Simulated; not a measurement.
**K2NaCoF6: one candidate structure**

Aim: relax K2NaCoF6 from this start, structure listed in a database for this formula (Fm-3m, No. 225), and see where it ends.

Computed with an electronic-structure code (DFT PBE, scalar-relativistic, plane waves, PAW, unless a step's input says otherwise).

1 further run of the same task is left out (it didn't finish).

## Step 1: The structure to begin with

The structure is cubic, space group Fm-3m (No. 225). Conventional cell: a = 8.283 Å, b = 8.283 Å, c = 8.283 Å, α = 90.00°, β = 90.00°, γ = 90.00°. K (site symmetry -43m) is surrounded by 12 F at 2.94 Å. Around Na (site symmetry m-3m) lie 6 F at 2.27 Å. Around Co (site symmetry m-3m) lie 6 F at 1.87 Å. F (site symmetry 4mm) has 1 Co at 1.87 Å and 1 Na at 2.27 Å in its first shell of neighbours.

As a file:

```xyz
10
Lattice="0.0000 4.1415 4.1415 4.1415 0.0000 4.1415 4.1415 4.1415 0.0000" Properties=species:S:1:pos:R:3 pbc="T T T"
K     2.0707    2.0707    2.0707
K     6.2122    6.2122    6.2122
Na    4.1415    4.1415    4.1415
Co    0.0000    0.0000    0.0000
F     4.1415    4.1415    1.8735
F     6.4094    4.1415    4.1415
F     4.1415    4.1415    6.4094
F     4.1415    1.8735    4.1415
F     4.1415    6.4094    4.1415
F     1.8735    4.1415    4.1415
```

## Step 2: A first look at the start

Input file input.yaml:

```yaml
crystal:
  lattice:
    - [0.0, 4.1414624153, 4.1414624153]
    - [4.1414624153, 0.0, 4.1414624153]
    - [4.1414624153, 4.1414624153, 0.0]
  atoms:
    - { symbol: K, position: [0.25, 0.25, 0.25] }
    - { symbol: K, position: [0.75, 0.75, 0.75] }
    - { symbol: Na, position: [0.5, 0.5, 0.5] }
    - { symbol: Co, position: [0.0, 0.0, 0.0], spin: 3.0 }
    - { symbol: F, position: [0.226194, 0.226194, 0.773806] }
    - { symbol: F, position: [0.226194, 0.773806, 0.773806] }
    - { symbol: F, position: [0.773806, 0.773806, 0.226194] }
    - { symbol: F, position: [0.226194, 0.773806, 0.226194] }
    - { symbol: F, position: [0.773806, 0.226194, 0.773806] }
    - { symbol: F, position: [0.773806, 0.226194, 0.226194] }
basis:
  ecutwfc: 420
kpoints:
  mp_grid: { grid: [4, 4, 4] }
hamiltonian:
  xc: pbe
scf:
  occupations: { method: gaussian, width: 0.1 }
  lower_state_search: "off"
output:
  forces: true
  stress: true
  eigenvalues: true
  populations: true
magnetization:
  spin_polarized: true
```

The run is started by

```bash
$ dft run input.yaml --threads 1 --pin off --max-ram 2560MiB --backend cpu --events-out ev --progress --plain --runs-dir out
```

Standard output, shortened:

```text
Warning: RAYON_NUM_THREADS=1 ignored (pool sized by the plan → 1); use --threads N
[...]
Pseudopotentials: kind: paw
Pseudopotential: K, paw, valence charge 9, recommended cutoff 420 eV (normal), K.paw
Pseudopotential: Na, paw, valence charge 9, recommended cutoff 420 eV (normal), Na.paw
Pseudopotential: Co, paw, valence charge 17, recommended cutoff 420 eV (normal), Co.paw
Pseudopotential: F, paw, valence charge 7, recommended cutoff 420 eV (normal), F.paw
Functional definition: PBE
[...]
Crystal: 10 atoms, lattice volume = 142.066 Å³
Basis set: ecut = 420 eV, 2733 PW (Γ), exchange–correlation on 80×80×80 points (8 copies of the dense FFT grid, shifted against one another)
Bands: 55, of which v1, the nominal top of the filled ones, is band 43 counted from 1 (42 counted from 0)
Symmetry: 48 space group operations
Space group: Fm-3m (ITA 225), of the structure as read, at distance tolerance 5.2e-5 Å
Magnetic group: BNS 225.116 (UNI 1618), of the structure as read, at distance tolerance 5.2e-5 Å
k-points: 8 of 64
[...]
Starting moments: Σ|m| = 3 μB on 1 of 10 sites
[...]
SCF iter   1: F=—  HF=-14569.027809 eV  |F-HF|=—  |Δ(HF+E_count)|=         —  Δρ=2.81e-1 (↑1.14e-1 ↓2.81e-1)  dr2=1.60e2  dr2_m=1.28e1  M=0.872 μB ∫|m|=0.929 μB  β_m=0.30  ethr=3.10e-3  ⟨swp⟩=8.8  Hψ=3925  notcnv=0
[...]
spin=Collinear: Kerker preconditioning applied to the charge; magnetization (m = ρ↑ − ρ↓) channel mixes plain (no charge-response kernel on spin).
[...]
SCF converged after 15 iterations
Magnetization: 4.0000 μB (45.0000 up, 41.0000 down)
Absolute magnetization: 4.0503 μB (∫|ρ↑−ρ↓|, with the PAW one-centre terms)
Spin contamination: 0.0040 ħ² per cell (⟨S²⟩ above its minimum at these occupations)
[...]
Free energy (F): -14545.946694 eV
[...]
E sigma→0 (E₀):  -14545.912778 eV
Entropy (-TS):   -0.067833 eV (-6.783 meV/atom)
Fermi energy:    4.631764 eV
[...]
--- Forces (eV/Å), atoms counted from 1 ---
  atom   1  K      0.00000000    -0.00000000     0.00000000
  atom   2  K      0.00000000     0.00000000    -0.00000000
  atom   3  Na     0.00000000    -0.00000000    -0.00000000
  atom   4  Co    -0.00000000    -0.00000000     0.00000000
  atom   5  F     -0.00000000     0.00000000     1.21322154
  atom   6  F     -1.21322154     0.00000000    -0.00000000
  atom   7  F      0.00000000     0.00000000    -1.21322154
  atom   8  F      0.00000000     1.21322154     0.00000000
[...]
--- Stress (GPa, compression-positive) ---
        5.746925      -0.000000       0.000000
        0.000000       5.746925       0.000000
        0.000000      -0.000000       5.746925
  P = ⅓ Tr σ = 5.7469 GPa (57.469 kbar)
--- Band table (eV; the first three rows and the last of 16) ---
[...]
--- Löwdin populations: 10 sites ---
  site symbol       q [e]    m [muB]
     0      K      8.1628     0.0002
     1      K      8.1628     0.0002
     2     Na      8.2013     0.0067
     3     Co     15.3339     3.0320
     4      F      7.6417     0.1578
     5      F      7.6417     0.1578
     6      F      7.6417     0.1578
     7      F      7.6417     0.1578
     8      F      7.6417     0.1578
     9      F      7.6417     0.1578
  spilling = 0.003359 (of n_electrons = 86.000000)
```

Run time: 16 s. Hardware: 1 thread of Arm Neoverse V1, shared host; peak memory 0.46 GiB.

By site:

```tsv
atom	moment in the atom's sphere (μB)	Löwdin electrons
K1	0.00	8.16
K2	0.00	8.16
Na3	0.01	8.20
Co4	2.98	15.33
F5	0.12	7.64
F6	0.12	7.64
F7	0.12	7.64
F8	0.12	7.64
F9	0.12	7.64
F10	0.12	7.64
```

The Löwdin counts miss 0.29 of the 86 electrons, which the atomic orbitals do not span, so they are no charges.

Read-out: pressure 5.7 GPa, largest force 1.21 eV/Å, gap on this mesh none (metal). Stress or forces are large, so a loose relaxation on a coarse mesh comes first.

(Continued in part 2 of 2.)
